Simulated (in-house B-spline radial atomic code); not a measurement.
**Sg³⁰⁺: ionisation energy by several methods**

Wanted: one ionisation energy, Sg³⁰⁺ to configuration [Xe] 4f14 5d7, up the ladder of functionals.

The numbers are computed with in-house B-spline radial atomic code version 1 (scalar-relativistic (X2C), several functionals, spin-polarised, exact exchange averaged over the configuration; spherical all-electron atom at the radial basis limit), except any that are marked as measured or tabulated.

## (1) The atom as given

* element: seaborgium (Z = 106)
* charge: +30
* electrons: 76
* configuration: [Xe] 4f14 5d8
* nucleus: Fermi, rms radius 5.967 fm

Outer shells as boxes (Hund's rule):

[Xe] 4f14 5d8
```
[Xe] core
4f [↑↓][↑↓][↑↓][↑↓][↑↓][↑↓][↑↓]
5d [↑↓][↑↓][↑↓][↑ ][↑ ]
```

Where spins are not typed, each open shell is filled with up spins first.

## (2) ωB97X, a range-separated hybrid

Settings of the run:

```ini
Z = 106
electrons = 76.0
configuration = [Xe] 4f14 5d8
hamiltonian = x2c
method = wb97x
spin_polarised = True
nucleus = fermi
rms_radius = 5.966643181944908
mass_number = 269
atomic_mass = 269.128495
speed_of_light = 137.035999084
exact_exchange = averaged over the configuration
```

Run with:

```sh
> python run_scf.py task.json out
```

The settings of every run stand in task.json; they run in order.

The program writes no log. Results of the run, from its result record (rounded, main fields):

```text
status: converged
scf [iteration, energy, orbital gradient]:
  - [1, -40003.3342093, 5.7]
  - [2, -40135.275395, 2.57]
  - [3, -40162.2150698, 0.725]
  - [4, -40164.5707094, 0.217]
  - [5, -40164.7395189, 0.0875]
  - [6, -40164.7801971, 0.00499]
  - [7, -40164.780248, 7.9e-05]
  - [8, -40164.780248, 2.72e-06]
  - [9, -40164.780248, 2.5e-07]
energy [hartree]: {"total": -40164.780248, "kinetic": 54374.2302791, "nuclear": -106077.538127, "coulomb": 12145.8212269, "exact_exchange": -104.147697029, "xc": -503.145930496}
orbitals [hartree, bohr; first row names the columns]:
  - ["name", "occ", "eps", "<r>", "<r^2>", "<1/r>", "r_max"]
  - ["1s up", 1.0, -6093.4073, 0.0098393, 0.00014498, 198.94, 0.0049313]
  - ["1s down", 1.0, -6093.4071, 0.0098393, 0.00014498, 198.94, 0.0049313]
  - ["2s up", 1.0, -1233.6924, 0.044376, 0.0024142, 49.001, 0.03786]
  - ["2s down", 1.0, -1233.6589, 0.044376, 0.0024141, 49.002, 0.03786]
  - ["2p up", 3.0, -981.89898, 0.043539, 0.0023508, 30.266, 0.033177]
  - ["2p down", 3.0, -981.86669, 0.043538, 0.0023507, 30.266, 0.033177]
  - ["3s up", 1.0, -349.30779, 0.11743, 0.015968, 16.696, 0.10954]
  - ["3s down", 1.0, -349.29258, 0.11743, 0.015968, 16.696, 0.10954]
  - ["3p up", 3.0, -281.14438, 0.12445, 0.018116, 11.844, 0.11513]
  - ["3p down", 3.0, -281.12781, 0.12445, 0.018115, 11.844, 0.11513]
  - ["3d up", 5.0, -229.43655, 0.1157, 0.01564, 10.35, 0.09554]
  - ["3d down", 5.0, -229.40778, 0.1157, 0.015641, 10.35, 0.095549]
  - ["4s up", 1.0, -118.9413, 0.25179, 0.071782, 6.9587, 0.24252]
  - ["4s down", 1.0, -118.91014, 0.25182, 0.071793, 6.957, 0.24254]
  - ["4p up", 3.0, -96.508084, 0.27568, 0.086477, 5.323, 0.26441]
  - ["4p down", 3.0, -96.48097, 0.27567, 0.086466, 5.3222, 0.26445]
  - ["4d up", 5.0, -76.961252, 0.28592, 0.093968, 4.6645, 0.26828]
  - ["4d down", 5.0, -76.925422, 0.28595, 0.093978, 4.6633, 0.26837]
  - ["5s up", 1.0, -50.82833, 0.49083, 0.26889, 3.2259, 0.48159]
  - ["5s down", 1.0, -50.694092, 0.49031, 0.26839, 3.2328, 0.48112]
  - ["5p up", 3.0, -42.916144, 0.54388, 0.33073, 2.6089, 0.53405]
  - ["5p down", 3.0, -42.751728, 0.54363, 0.33051, 2.6114, 0.53361]
  - ["4f up", 7.0, -58.964005, 0.27229, 0.085427, 4.2993, 0.22638]
  - ["4f down", 7.0, -58.934175, 0.27218, 0.085343, 4.3002, 0.22639]
  - ["5d up", 5.0, -35.345543, 0.59273, 0.3949, 2.283, 0.57934]
  - ["5d down", 3.0, -35.211257, 0.59286, 0.39519, 2.2837, 0.57913]
sum_r [bohr^k]: {"-1": 1078.499, "1": 20.3224, "2": 8.794835}
ionisation_energy [hartree]: 35.6384535
```

Run time: 1.7 s. Hardware: 1 thread, shared host.

The run also solves the next ion with the same method; the record keeps the difference, ionisation_energy.

## (3) r2SCAN0, a global hybrid

The settings differ from step 2 so:

```diff
@@ -4,3 +4,3 @@
 hamiltonian = x2c
-method = wb97x
+method = r2scan0
 spin_polarised = True
```

From the record:

```text
status: converged
iterations: 7
energy [hartree]: {"total": -40159.8797692, "kinetic": 54348.3441845, "nuclear": -106050.085065, "coulomb": 12144.307547, "exact_exchange": -148.299470185, "xc": -454.14696511}
orbitals [hartree, bohr; first row names the columns]:
  - ["name", "occ", "eps", "<r>"]
  - ["1s up", 1.0, -6100.8884, 0.0098407]
  - ["1s down", 1.0, -6100.8883, 0.0098407]
  - ["2s up", 1.0, -1236.8341, 0.044372]
  - ["2s down", 1.0, -1236.7871, 0.044372]
  - ["2p up", 3.0, -984.35626, 0.043542]
  - ["2p down", 3.0, -984.31109, 0.043541]
  - ["3s up", 1.0, -350.88814, 0.11738]
  - ["3s down", 1.0, -350.87475, 0.11737]
  - ["3p up", 3.0, -282.3536, 0.12441]
  - ["3p down", 3.0, -282.3374, 0.12441]
  - ["3d up", 5.0, -230.26982, 0.11573]
  - ["3d down", 5.0, -230.23377, 0.11573]
  - ["4s up", 1.0, -119.75179, 0.25175]
  - ["4s down", 1.0, -119.71116, 0.25181]
  - ["4p up", 3.0, -97.145769, 0.27539]
  - ["4p down", 3.0, -97.113679, 0.27542]
  - ["4d up", 5.0, -77.353021, 0.28571]
  - ["4d down", 5.0, -77.307467, 0.28581]
  - ["5s up", 1.0, -50.993016, 0.49189]
  - ["5s down", 1.0, -50.818891, 0.49117]
  - ["5p up", 3.0, -43.03363, 0.54437]
  - ["5p down", 3.0, -42.816342, 0.54403]
  - ["4f up", 7.0, -59.121539, 0.27236]
  - ["4f down", 7.0, -59.083749, 0.27226]
  - ["5d up", 5.0, -35.328699, 0.59344]
  - ["5d down", 3.0, -35.15664, 0.59353]
sum_r [bohr^k]: {"-1": 1078.124, "1": 20.33021, "2": 8.806107}
ionisation_energy [hartree]: 35.6515369
```

Wall time 0.82 s (1 thread, shared host).

Meta-GGA runs start from a PBE run whose iterations are not counted.

## (4) TPSSh, a global hybrid

The settings differ from step 3 so:

```diff
@@ -4,3 +4,3 @@
 hamiltonian = x2c
-method = r2scan0
+method = tpssh
 spin_polarised = True
```

From the record:

```text
status: converged
iterations: 9
energy [hartree]: {"total": -40160.034104, "kinetic": 54357.5415418, "nuclear": -106058.831834, "coulomb": 12143.9942328, "exact_exchange": -59.314599159, "xc": -543.423445007}
orbitals [hartree, bohr; first row names the columns]:
  - ["name", "occ", "eps", "<r>"]
  - ["1s up", 1.0, -6092.815, 0.0098394]
  - ["1s down", 1.0, -6092.8153, 0.0098394]
  - ["2s up", 1.0, -1232.8836, 0.044372]
  - ["2s down", 1.0, -1232.8546, 0.044372]
  - ["2p up", 3.0, -981.18837, 0.043532]
  - ["2p down", 3.0, -981.15957, 0.043532]
  - ["3s up", 1.0, -348.8329, 0.11741]
  - ["3s down", 1.0, -348.82081, 0.11741]
  - ["3p up", 3.0, -280.703, 0.12443]
  - ["3p down", 3.0, -280.68894, 0.12443]
  - ["3d up", 5.0, -228.97933, 0.11571]
  - ["3d down", 5.0, -228.95257, 0.11571]
  - ["4s up", 1.0, -118.66209, 0.2518]
  - ["4s down", 1.0, -118.6334, 0.25184]
  - ["4p up", 3.0, -96.253585, 0.27564]
  - ["4p down", 3.0, -96.230635, 0.27565]
  - ["4d up", 5.0, -76.697123, 0.28597]
  - ["4d down", 5.0, -76.665923, 0.28598]
  - ["5s up", 1.0, -50.610375, 0.49109]
  - ["5s down", 1.0, -50.482551, 0.49052]
  - ["5p up", 3.0, -42.726419, 0.5441]
  - ["5p down", 3.0, -42.570134, 0.54382]
  - ["4f up", 7.0, -58.71859, 0.27235]
  - ["4f down", 7.0, -58.688735, 0.27225]
  - ["5d up", 5.0, -35.173021, 0.59344]
  - ["5d down", 3.0, -35.033481, 0.59361]
sum_r [bohr^k]: {"-1": 1078.251, "1": 20.33102, "2": 8.806964}
ionisation_energy [hartree]: 35.6403813
```

It took 0.83 s on 1 thread, shared host.

## (5) The ladder

| method | rung | total energy (hartree) | ΔSCF (eV) | −ε highest (eV) | ΔSCF less tabulated (eV) |
| --- | --- | --- | --- | --- | --- |
| r2SCAN0 | global hybrid | -40159.8798 | 970.13 | 956.66 (5d down) | +12.13 |
| TPSSh | global hybrid | -40160.0341 | 969.82 | 953.31 (5d down) | +11.82 |
| ωB97X | range-separated hybrid | -40164.7802 | 969.77 | 958.15 (5d down) | +11.77 |

What this shows: The tabulated ionisation energy is 958 ± 4 eV (tabulated theoretical; NIST Atomic Spectra Database). ωB97X comes nearest (+11.77 eV) and r2SCAN0 is farthest (+12.13 eV, 1.3 %). All methods miss on the same side by much the same amount, which points to something that they share. Relativistic terms that these runs lack can be as large as the gaps between close methods, so the nearest may be so by luck. Spin-orbit coupling is left out. Open shells are averaged (over orientations, and over spins where the run is restricted), while tables refer to the lowest levels.

What each method cost (CPU seconds, one thread, shared host; runs marked * also made radial tables):

| method | CPU time | miss (eV) |
| --- | --- | --- |
| r2SCAN0 | 0.82 s | +12.13 |
| TPSSh | 0.82 s | +11.82 |
| ωB97X | 1.7 s | +11.77 |
